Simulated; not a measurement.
**CsTlH4: from a guess to a relaxed structure**

Where does this trial cell of CsTlH4 go when cell and atoms are let free?

Method: DFT PBE, scalar-relativistic, plane waves, PAW.

## (1) The starting structure

It takes space group F-43m (No. 216, cubic). The conventional cell has a = 7.584 Å, b = 7.584 Å, c = 7.584 Å, α = 90.00°, β = 90.00°, γ = 90.00°. Cs (site symmetry -43m) has 12 H at 3.15 Å and 4 Tl at 3.28 Å as nearest neighbours. Tl (site symmetry -43m) has 12 H at 3.14 Å and 4 Cs at 3.28 Å as nearest neighbours. H (site symmetry 3m) has 6 H at 2.67 to 2.69 Å and 3 Tl at 3.14 Å and 3 Cs at 3.15 Å as nearest neighbours.

Coordinates:

```
Cs Tl H
1.0
     0.00000    3.79223    3.79223
     3.79223    0.00000    3.79223
     3.79223    3.79223    0.00000
Cs Tl H
1 1 4
Direct
  0.25000 0.25000 0.25000
  0.00000 0.00000 0.00000
  0.12392 0.62536 0.62536
  0.62536 0.12392 0.62536
  0.62536 0.62536 0.12392
  0.62536 0.62536 0.62536
```

A structure generator made this guess: species swapped into a database cell of TmInCo4 (F-43m, No. 216), with Cs on the Tm sites, Tl on the In sites and H on the Co sites. The dimensions are guesses.

## (2) The guess as it stands, on a coarse mesh

File input.yaml:

```yaml
crystal:
  lattice:
    - [0.0, 3.79223101, 3.79223101]
    - [3.79223101, 0.0, 3.79223101]
    - [3.79223101, 3.79223101, 0.0]
  atoms:
    - { symbol: Cs, position: [0.25, 0.25, 0.25] }
    - { symbol: Tl, position: [0.0, 0.0, 0.0] }
    - { symbol: H, position: [0.12391692, 0.62536103, 0.62536103] }
    - { symbol: H, position: [0.62536103, 0.12391692, 0.62536103] }
    - { symbol: H, position: [0.62536103, 0.62536103, 0.12391692] }
    - { symbol: H, position: [0.62536103, 0.62536103, 0.62536103] }
basis:
  ecutwfc: 420
kpoints:
  mp_grid: { grid: [4, 4, 4] }
hamiltonian:
  xc: pbe
scf:
  occupations: { method: gaussian, width: 0.1 }
  lower_state_search: "off"
output:
  forces: true
  stress: true
  eigenvalues: true
```

Started as:

```console
> dft run input.yaml --threads 1 --pin off --max-ram 2048MiB --backend cpu --events-out ev --progress --plain --runs-dir out
```

Log, shortened:

```text
[...]
SCF converged after 6 iterations
Free energy (F): -17171.923474 eV
[...]
E sigma→0 (E₀):  -17171.896536 eV
Entropy (-TS):   -0.053876 eV (-8.979 meV/atom)
Fermi energy:    3.863103 eV
[...]
--- Forces (eV/Å), atoms counted from 1 ---
  atom   1  Cs    -0.00000000     0.00000000     0.00000000
  atom   2  Tl    -0.00000000     0.00000000     0.00000000
  atom   3  H      0.02359303    -0.02359303    -0.02359303
  atom   4  H     -0.02359303     0.02359303    -0.02359303
  atom   5  H     -0.02359303    -0.02359303     0.02359303
  atom   6  H      0.02359303     0.02359303     0.02359303
[...]
--- Stress (GPa, compression-positive) ---
        0.290203       0.000000      -0.000000
       -0.000000       0.290203       0.000000
       -0.000000       0.000000       0.290203
  P = ⅓ Tr σ = 0.2902 GPa (2.902 kbar)
--- Band table (eV; the first three rows and the last of 8) ---
  k-point 0: bands = ["-17.1127", "-7.5082", "-7.5082", "-7.5082", "-7.3864", "-7.3864", "-3.8662", "-3.8662", "-3.8662", "-2.3060", "2.3541", "3.9094", "3.9094", "3.9094", "5.9901", "5.9901", "5.9901", "9.1154", "9.1154"]
[...]
```

Wall time 1.9 s (1 thread of Arm Neoverse V1, shared host); peak memory 0.31 GiB.

The probe gives pressure 0.3 GPa, largest force 0.04 eV/Å, gap on this mesh none (metal). The coarse relaxation is skipped.

## (3) Full relaxation

input.yaml, as its differences from that of step 2:

```diff
@@ -15,3 +15,3 @@
 kpoints:
-  mp_grid: { grid: [4, 4, 4] }
+  mp_grid: { grid: [8, 8, 8] }
 hamiltonian:
@@ -20,3 +20,2 @@
   occupations: { method: gaussian, width: 0.1 }
-  lower_state_search: "off"
 output:
@@ -25 +24,6 @@
   eigenvalues: true
+relax:
+  adjacent_minimum: "off"
+  f_tol: 0.01
+  max_steps: 80
+  cell: { stress_tol: 0.05 }
```

Started as:

```console
> dft run input.yaml --threads 1 --pin off --max-ram 2048MiB --backend cpu --events-out ev --progress --plain --runs-dir out
```

Log:

```text
Warning: RAYON_NUM_THREADS=1 ignored (pool sized by the plan → 1); use --threads N
Engine: dft, aarch64-unknown-linux-gnu
Pseudopotentials: kind: paw
Pseudopotential: Cs, paw, valence charge 9, recommended cutoff 420 eV (normal), Cs.paw
Pseudopotential: Tl, paw, valence charge 13, recommended cutoff 420 eV (normal), Tl.paw
Pseudopotential: H, paw, valence charge 1, recommended cutoff 420 eV (normal), H.paw
Functional definition: PBE
  parameter kappa = 0.804
  parameter beta = 0.06672455060314922
  exchange = pbe_x(kappa = kappa, mu = beta*pi^2/3)
  correlation = pbe_c(beta = beta)
Crystal: 6 atoms, lattice volume = 109.072 Å³
Basis set: ecut = 420 eV, 2109 PW (Γ), exchange–correlation on 72×72×72 points (8 copies of the dense FFT grid, shifted against one another)
Bands: 19, of which v1, the nominal top of the filled ones, is band 13 counted from 1 (12 counted from 0)
Symmetry: 24 space group operations
Space group: F-43m (ITA 216), of the structure as read, at distance tolerance 4.8e-5 Å
k-points: 29 of 512 (time reversal used)
Non-local potential: Cs, projectors of the file, l = 0: 3, l = 1: 2, l = 2: 2, l = 3: 2
Non-local potential: Tl, projectors of the file, l = 0: 2, l = 1: 2, l = 2: 2, l = 3: 1
Non-local potential: H, projectors of the file, l = 0: 2, l = 1: 1
PAW form: soft (Blöchl's): semilocal exchange-correlation on the pseudo side does not see the compensation charge
PAW one-centre angular grid: Cs, 194 points (default); XC on 64 Gauss nodes
PAW one-centre angular grid: Tl, 590 points (default); XC on 64 Gauss nodes
PAW one-centre angular grid: H, 110 points (default); XC on 64 Gauss nodes
Initial density: superposition of atomic densities (neutral atoms: chi_scale 0, normalization atom), corrected by the library's trained network
Initial wavefunctions: pseudopotential atomic-orbital guess
Functional: x = pbe(κ = 0.804, μ = 0.2195149727645171), c = pbe(β = 0.06672455060314922)
SCF iter   1: F=—  HF=-17171.989836 eV  |F-HF|=—  |Δ(HF+E_count)|=         —  Δρ=2.59e-3  dr2=7.06e-3  ethr=1.77e-3  ⟨swp⟩=7.3  Hψ=3088  notcnv=0  defer=3
preconditioner: auto → Kerker (q_TF=auto, 2.148 Å⁻¹)  [metal: Δε(μ)=0.026 eV  Ē_g=11.386 eV  σ=0.100 eV  W_gap=0.14  n_scr=14 (ndim 8)  ℏωp=17.4 eV  f_vac=0.000  D(μ)=6.96/eV (n_scr^D=64)]
SCF iter   2: F=—  HF=-17171.990009 eV  |F-HF|=—  |Δ(HF+E_count)|=   1.73e-4  Δρ=1.26e-3  dr2=1.95e-3  ethr=2.72e-5  ⟨swp⟩=2.1  Hψ=1124  notcnv=0  defer=5
SCF iter   3: F=—  HF=-17171.990041 eV  |F-HF|=—  |Δ(HF+E_count)|=   3.19e-5  Δρ=2.48e-4  dr2=1.37e-4  ethr=7.49e-6  ⟨swp⟩=3.0  Hψ=940  notcnv=0  defer=5
SCF iter   4: F=—  HF=-17171.990034 eV  |F-HF|=—  |Δ(HF+E_count)|=   7.03e-6  Δρ=9.78e-5  dr2=1.70e-5  ethr=5.26e-7  ⟨swp⟩=2.6  Hψ=844  notcnv=0  defer=5
SCF iter   5: F=—  HF=-17171.990035 eV  |F-HF|=—  |Δ(HF+E_count)|=   1.18e-6  Δρ=2.55e-5  dr2=8.05e-7  ethr=6.53e-8  ⟨swp⟩=2.1  Hψ=810  notcnv=0  defer=5
SCF iter   6: F=-17171.990035 eV  HF=-17171.990035 eV  |F-HF|=9.22e-9  |Δ(HF+E_count)|=   1.02e-7  Δρ=5.07e-6  dr2=4.02e-8  ethr=3.85e-10  ⟨swp⟩=8.6  Hψ=2760  notcnv=0
SCF 1 converged in 6 iterations: F = -17171.990035 eV  dr2 = 4.02e-8
relax step   1: F+E_penalty+E_count = -17171.99003506 eV  Δ(F+E_penalty+E_count) = +0.000e0 eV  max|allowed force component| = 1.526e-2 eV/Å  Δτ_max = 0.0000 Å  P = +0.135 GPa  Ω = 109.072 Å³  (6 SCF iters, dr2 threshold 1.00e-7 eV, accepted)
Crystal: 6 atoms, lattice volume = 109.676 Å³
Initial density: handed on by an earlier stage of this run
Initial wavefunctions: those handed on with the density
iter 1 solved again at ethr=2.02e-7 eV; its pass at ethr=3.10e-3 eV (dr2=5.24e-5 eV) is discarded
SCF iter   1: F=—  HF=-17171.991175 eV  |F-HF|=—  |Δ(HF+E_count)|=         —  Δρ=1.70e-4  dr2=6.33e-5  ethr=2.02e-7  ⟨swp⟩=2.1  Hψ=3200  notcnv=0
preconditioner: auto → Kerker (q_TF=auto, 2.146 Å⁻¹)  [metal: Δε(μ)=0.029 eV  Ē_g=11.354 eV  σ=0.100 eV  W_gap=0.16  n_scr=14 (ndim 8)  ℏωp=17.4 eV  f_vac=0.000  D(μ)=6.89/eV (n_scr^D=64)]
SCF iter   2: F=—  HF=-17171.991167 eV  |F-HF|=—  |Δ(HF+E_count)|=   8.52e-6  Δρ=1.03e-4  dr2=2.94e-5  ethr=2.02e-7  ⟨swp⟩=1.0  Hψ=551  notcnv=0
SCF iter   3: F=—  HF=-17171.991160 eV  |F-HF|=—  |Δ(HF+E_count)|=   7.06e-6  Δρ=2.50e-5  dr2=2.24e-6  ethr=1.13e-7  ⟨swp⟩=2.0  Hψ=648  notcnv=0
SCF iter   4: F=—  HF=-17171.991159 eV  |F-HF|=—  |Δ(HF+E_count)|=   4.03e-7  Δρ=1.19e-5  dr2=2.49e-7  ethr=8.63e-9  ⟨swp⟩=2.0  Hψ=646  notcnv=0
iter 5 did not close the SCF: its close was put off for the readings that it lacked (scf_convergence_deferred on its scf_iter line)
SCF iter   5: F=-17171.991159 eV  HF=-17171.991159 eV  |F-HF|=1.52e-9  |Δ(HF+E_count)|=   4.47e-8  Δρ=1.88e-6  dr2=4.58e-9  ethr=9.57e-10  ⟨swp⟩=2.0  Hψ=656  notcnv=0
SCF iter   6: F=-17171.991159 eV  HF=-17171.991159 eV  |F-HF|=1.09e-11  |Δ(HF+E_count)|=   2.55e-9  Δρ=5.61e-7  dr2=3.76e-10  ethr=1.76e-11  ⟨swp⟩=2.0  Hψ=1773  notcnv=0
SCF 2 converged in 6 iterations: F = -17171.991159 eV  dr2 = 3.76e-10
relax step   2: F+E_penalty+E_count = -17171.99115950 eV  Δ(F+E_penalty+E_count) = -1.124e-3 eV  max|allowed force component| = 1.548e-2 eV/Å  Δτ_max = 0.0103 Å  P = +0.036 GPa  Ω = 109.676 Å³  energy of the carried Pulay correction = -2.947e-4 eV  (6 SCF iters, dr2 threshold 4.58e-8 eV, accepted)
Crystal: 6 atoms, lattice volume = 112.096 Å³
Basis set: ecut = 420 eV, 2133 PW (Γ), exchange–correlation on 72×72×72 points (8 copies of the dense FFT grid, shifted against one another)
iter 1 solved again at ethr=2.52e-5 eV; its pass at ethr=3.10e-3 eV (dr2=6.55e-3 eV) is discarded
SCF iter   1: F=—  HF=-17172.004731 eV  |F-HF|=—  |Δ(HF+E_count)|=         —  Δρ=1.58e-3  dr2=6.33e-3  ethr=2.52e-5  ⟨swp⟩=2.0  Hψ=3480  notcnv=0
preconditioner: auto → Kerker (q_TF=auto, 2.139 Å⁻¹)  [metal: Δε(μ)=0.031 eV  Ē_g=11.332 eV  σ=0.100 eV  W_gap=0.18  n_scr=14 (ndim 8)  ℏωp=17.2 eV  f_vac=0.000  D(μ)=6.07/eV (n_scr^D=58)]
SCF iter   2: F=—  HF=-17172.004043 eV  |F-HF|=—  |Δ(HF+E_count)|=   6.88e-4  Δρ=1.04e-3  dr2=3.41e-3  ethr=2.43e-5  ⟨swp⟩=1.0  Hψ=551  notcnv=0
SCF iter   3: F=—  HF=-17172.003067 eV  |F-HF|=—  |Δ(HF+E_count)|=   9.76e-4  Δρ=2.72e-4  dr2=2.84e-4  ethr=1.31e-5  ⟨swp⟩=2.0  Hψ=643  notcnv=0
SCF iter   4: F=—  HF=-17172.003035 eV  |F-HF|=—  |Δ(HF+E_count)|=   3.14e-5  Δρ=7.88e-5  dr2=9.13e-6  ethr=1.09e-6  ⟨swp⟩=2.0  Hψ=650  notcnv=0
SCF iter   5: F=—  HF=-17172.003045 eV  |F-HF|=—  |Δ(HF+E_count)|=   9.46e-6  Δρ=1.62e-5  dr2=2.41e-7  ethr=3.51e-8  ⟨swp⟩=2.0  Hψ=936  notcnv=0
SCF iter   6: F=—  HF=-17172.003045 eV  |F-HF|=—  |Δ(HF+E_count)|=   5.33e-7  Δρ=3.32e-6  dr2=1.83e-8  ethr=9.26e-10  ⟨swp⟩=2.4  Hψ=751  notcnv=0
SCF iter   7: F=-17172.003045 eV  HF=-17172.003045 eV  |F-HF|=3.13e-10  |Δ(HF+E_count)|=   2.21e-8  Δρ=9.84e-7  dr2=2.09e-9  ethr=5.76e-11  ⟨swp⟩=4.3  Hψ=1940  notcnv=0
SCF 3 converged in 7 iterations: F = -17172.003045 eV  dr2 = 2.09e-9
relax step   3: F+E_penalty+E_count = -17172.00304540 eV  Δ(F+E_penalty+E_count) = -1.189e-2 eV  max|allowed force component| = 1.598e-2 eV/Å  Δτ_max = 0.1374 Å  P = -0.310 GPa  Ω = 112.096 Å³  energy of the carried Pulay correction = -1.460e-3 eV  (7 SCF iters, dr2 threshold 1.50e-8 eV, accepted)
[... 11 lines left out ...]
relax step   4: F+E_penalty+E_count = -17172.02309060 eV  Δ(F+E_penalty+E_count) = -2.005e-2 eV  max|allowed force component| = 1.606e-2 eV/Å  Δτ_max = 0.1947 Å  P = -0.317 GPa  Ω = 112.743 Å³  energy of the carried Pulay correction = -1.768e-3 eV  (6 SCF iters, dr2 threshold 2.40e-7 eV, accepted)
[... 11 lines left out ...]
relax step   5: F+E_penalty+E_count = -17172.04162689 eV  Δ(F+E_penalty+E_count) = -1.854e-2 eV  max|allowed force component| = 7.419e-3 eV/Å  Δτ_max = 0.1944 Å  P = -0.132 GPa  Ω = 113.403 Å³  energy of the carried Pulay correction = -2.080e-3 eV  (7 SCF iters, dr2 threshold 2.52e-7 eV, accepted)
[... 12 lines left out ...]
relax step   6: F+E_penalty+E_count = -17172.00303618 eV  Δ(F+E_penalty+E_count) = +3.859e-2 eV  max|allowed force component| = 1.051e-1 eV/Å  Δτ_max = 0.1724 Å  P = +0.481 GPa  Ω = 114.141 Å³  energy of the carried Pulay correction = -2.426e-3 eV  (8 SCF iters, dr2 threshold 4.38e-8 eV, rejected (line search))
[... 15 lines left out ...]
relax step   7: F+E_penalty+E_count = -17172.04243238 eV  Δ(F+E_penalty+E_count) = -8.055e-4 eV  max|allowed force component| = 4.582e-3 eV/Å  Δτ_max = 0.0084 Å  P = -0.038 GPa  Ω = 112.955 Å³  energy of the carried Pulay correction = -1.868e-3 eV  (10 SCF iters, accepted)
[... 12 lines left out ...]
relax step   8: F+E_penalty+E_count = -17172.04277409 eV  Δ(F+E_penalty+E_count) = -3.417e-4 eV  max|allowed force component| = 5.631e-4 eV/Å  Δτ_max = 0.0140 Å  P = +0.028 GPa  Ω = 112.790 Å³  energy of the carried Pulay correction = -1.790e-3 eV  (8 SCF iters, accepted)
Basis set: ecut = 420 eV, 2229 PW (Γ), exchange–correlation on 80×80×80 points (8 copies of the dense FFT grid, shifted against one another)
Initial wavefunctions: pseudopotential atomic-orbital guess (no wavefunctions were taken with the density)
iter 1 solved again at ethr=1.18e-6 eV; its pass at ethr=3.10e-3 eV (dr2=3.06e-4 eV) is discarded
SCF iter   1: F=—  HF=-17172.044056 eV  |F-HF|=—  |Δ(HF+E_count)|=         —  Δρ=1.29e-4  dr2=1.04e-6  ethr=1.18e-6  ⟨swp⟩=3.5  Hψ=4455  notcnv=0
eigensolver tolerance schedule: the retry pair's looser diagonalisation over-reported the residual by 293.12 of it (diagonalisation noise at 0.13 of the residual, at the tolerance the schedule requests for it); recorded, not acted on — ethr = c·dr2/N_el stays at c = 1.0e-1
preconditioner: auto → Kerker (q_TF=auto, 2.136 Å⁻¹)  [metal: Δε(μ)=0.021 eV  Ē_g=11.313 eV  σ=0.100 eV  W_gap=0.12  n_scr=14 (ndim 8)  ℏωp=17.1 eV  f_vac=0.000  D(μ)=3.54/eV (n_scr^D=26)]
SCF iter   2: F=—  HF=-17172.044326 eV  |F-HF|=—  |Δ(HF+E_count)|=   2.70e-4  Δρ=6.57e-5  dr2=2.48e-7  ethr=4.00e-9  ⟨swp⟩=2.7  Hψ=948  notcnv=0
SCF iter   3: F=—  HF=-17172.044416 eV  |F-HF|=—  |Δ(HF+E_count)|=   9.04e-5  Δρ=3.39e-6  dr2=1.88e-9  ethr=9.52e-10  ⟨swp⟩=2.1  Hψ=778  notcnv=0
SCF iter   4: F=—  HF=-17172.044416 eV  |F-HF|=—  |Δ(HF+E_count)|=   1.47e-7  Δρ=4.71e-7  dr2=1.29e-10  ethr=7.21e-12  ⟨swp⟩=2.1  Hψ=928  notcnv=0
iter 5 did not close the SCF: its close was put off for the readings that it lacked (scf_convergence_deferred on its scf_iter line)
SCF iter   5: F=-17172.044416 eV  HF=-17172.044416 eV  |F-HF|=2.18e-11  |Δ(HF+E_count)|=   4.23e-9  Δρ=9.95e-8  dr2=2.50e-11  ethr=1.00e-12  ⟨swp⟩=2.4  Hψ=910  notcnv=0
SCF iter   6: F=-17172.044416 eV  HF=-17172.044416 eV  |F-HF|=0.00e0  |Δ(HF+E_count)|=  2.55e-11  Δρ=5.76e-8  dr2=4.46e-12  ethr=1.00e-12  ⟨swp⟩=3.0  Hψ=1734  notcnv=0
SCF 9 converged in 6 iterations: F = -17172.044416 eV  dr2 = 4.46e-12
relax step   9: F+E_penalty+E_count = -17172.04441641 eV  Δ(F+E_penalty+E_count) = -1.642e-3 eV  max|allowed force component| = 6.177e-4 eV/Å  Δτ_max = 0.0000 Å  P = +0.026 GPa  Ω = 112.790 Å³  stress off target by 2.60e-2 GPa  SCF on the basis re-selected at this cell (its energy is not comparable with the rows above)  (6 SCF iters)
basis re-selected at this cell: Δ(F+E_penalty+E_count) = -1.642e-3 eV, ΔP = -0.002 GPa vs the last step (what re-selecting the basis moved, of the pressure what is left beyond the Pulay correction that the steps carried, after the strain that the cell walked since its last selection, with what the two solves' SCF thresholds leave and, on support functions, any second-order correction that the steps lacked; it is no measure of the basis error at this ecutwfc). The dense FFT grid was sized anew with the basis: this SCF ran on 40×40×40 points, the steps before it on 36×36×36, so part of this shift can come from that change (see relax.cell in the input reference). This SCF's stress stands 2.60e-2 GPa from its target on what of the cell is left free (relax.cell.stress_tol is 5.00e-2 GPa) and its largest allowed force component is 6.18e-4 eV/Å (relax.f_tol is 1.00e-2 eV/Å): within both
SCF converged after 6 iterations
Free energy (F): -17172.044416 eV
Harris-Foulkes:  -17172.044416 eV  (|F-HF|=0.00e0)
Internal energy: -17172.026707 eV  (E = F + TS)
E sigma→0 (E₀):  -17172.035562 eV
Entropy (-TS):   -0.017709 eV (-2.952 meV/atom)
Fermi energy:    4.167634 eV
--- Per-component energies (eV) ---
  E_band       = -124.072425
  E_kinetic    = 520.964472
  E_local      = -1546.811120  (includes V_loc(G=0)·N_el)
  E_nonlocal   = 352.353714
  E_hartree    = 575.958183
  E_xc         = -436.879987
  E_vxc        = -309.578404  (∫ρ·V_xc dr)
  E_paw        = -15230.869310  (= ΣΔE_a)
  E_vpaw       = -292.913801  (= ΣTr[D̂ρ^β])
  E_aug_tail   = -0.003620  (compensation charges beyond the density's cutoff)
  E_ewald      = -1406.739040
  E_smearing   = -0.017709  (= −TS)
  E_closure    = 0.000000  (closes the sum)
  Σ components = -17172.044416   (vs F -17172.044416, Δ=0.00e0)
--- Forces (eV/Å), atoms counted from 1 ---
  atom   1  Cs    -0.00000000     0.00000000     0.00000000
  atom   2  Tl    -0.00000000    -0.00000000    -0.00000000
  atom   3  H      0.00061770    -0.00061770    -0.00061770
  atom   4  H     -0.00061770     0.00061770    -0.00061770
  atom   5  H     -0.00061770    -0.00061770     0.00061770
  atom   6  H      0.00061770     0.00061770     0.00061770
  max |Σ_I F_I| component: 2.83e-17 eV/Å
--- Stress (GPa, compression-positive) ---
        0.026008       0.000000       0.000000
       -0.000000       0.026008       0.000000
        0.000000       0.000000       0.026008
  P = ⅓ Tr σ = 0.0260 GPa (0.260 kbar)
--- Band table (eV; the first three rows and the last of 29) ---
  k-point 0: bands = ["-17.3522", "-7.4690", "-7.4690", "-7.4690", "-7.3524", "-7.3524", "-4.1059", "-4.1059", "-4.1059", "-2.8429", "0.8666", "4.5233", "4.5233", "4.5233", "5.4881", "5.4881", "5.4881", "8.9373", "8.9373"]
  k-point 1: bands = ["-17.3502", "-7.4652", "-7.4652", "-7.4579", "-7.3526", "-7.3526", "-4.2807", "-4.1176", "-4.1176", "-2.6003", "0.6816", "4.1859", "4.4001", "4.4001", "5.6370", "5.6370", "6.1160", "9.2038", "9.2038"]
  k-point 2: bands = ["-17.3455", "-7.4565", "-7.4565", "-7.4278", "-7.3528", "-7.3528", "-4.5911", "-4.1456", "-4.1456", "-2.0966", "0.2524", "3.8232", "4.1472", "4.1472", "6.0263", "6.0263", "7.2358", "9.8560", "9.8560"]
  k-point 28: bands = ["-17.3345", "-7.4302", "-7.4213", "-7.3606", "-7.3584", "-7.3523", "-4.8245", "-4.3726", "-4.3630", "-0.9465", "-0.7288", "3.3444", "3.5140", "4.7842", "6.8646", "7.5047", "7.5306", "10.3092", "10.3182"]
--- Relaxed structure (8 steps of the walk, 7 accepted, 1 SCFs on fresh bases) ---
  F+E_penalty+E_count = -17172.04441641 eV   max|allowed force component| = 6.177e-4 eV/Å   (the final SCF, on the basis selected at the relaxed cell)
  cell:  # Å, volume = 112.7904 Å³
    - [2.7897161880103363e-33, 3.8348413546852047, 3.8348413546852047]
    - [3.8348413546852047, 8.84047047707385e-33, 3.8348413546852047]
    - [3.8348413546852047, 3.8348413546852047, 1.21906775887027e-32]
  atoms:
    - { symbol: Cs, position: [0.25, 0.25, 0.25] }
    - { symbol: Tl, position: [7.352292025455483e-18, 1.0935583020295206e-17, 1.1812345710521956e-17] }
    - { symbol: H, position: [-0.0037661239721112905, 0.6679220413240372, 0.6679220413240372] }
    - { symbol: H, position: [0.6679220413240372, -0.0037661239721112905, 0.6679220413240372] }
    - { symbol: H, position: [0.6679220413240372, 0.6679220413240372, -0.0037661239721112905] }
    - { symbol: H, position: [0.6679220413240372, 0.6679220413240372, 0.6679220413240372] }
```

It took 62 s on 1 thread of Arm Neoverse V1, shared host; peak memory 0.37 GiB.

Step by step:

```csv
step,E - E(step 1) (eV/cell),largest force component (eV/Å),pressure (GPa),volume (Å³)
1,0.0000,0.0153,0.14,109.07
2,-0.0011,0.0155,0.04,109.68
3,-0.0130,0.0160,-0.31,112.10
4,-0.0331,0.0161,-0.32,112.74
5,-0.0516,0.0074,-0.13,113.40
6,-0.0130,0.1051,0.48,114.14
7,-0.0524,0.0046,-0.04,112.96
8,-0.0527,0.0006,0.03,112.79
9,-0.0544,0.0006,0.03,112.79
```

Step 1 is the start. Step 9 repeats the geometry before it on a plane-wave basis chosen anew for that cell, so its energy need not be comparable with the rows above. Step 6 was tried and not accepted.

Lengths and angles in the start's conventional setting:

|  | before | after | change |
| --- | --- | --- | --- |
| a (Å) | 7.584 | 7.670 | +1.1 % |
| b (Å) | 7.584 | 7.670 | +1.1 % |
| c (Å) | 7.584 | 7.670 | +1.1 % |
| volume (Å³/atom) | 18.18 | 18.80 | +3.4 % |
| shortest distance (Å) | 2.674 | 1.781 | -33.4 % |
| space group (0.01 Å) | F-43m | F-43m | same |

Forces and stress were held to the start's 24 operations: a distortion of lower symmetry was not tested.

(Part 1 of 2 ends here.)
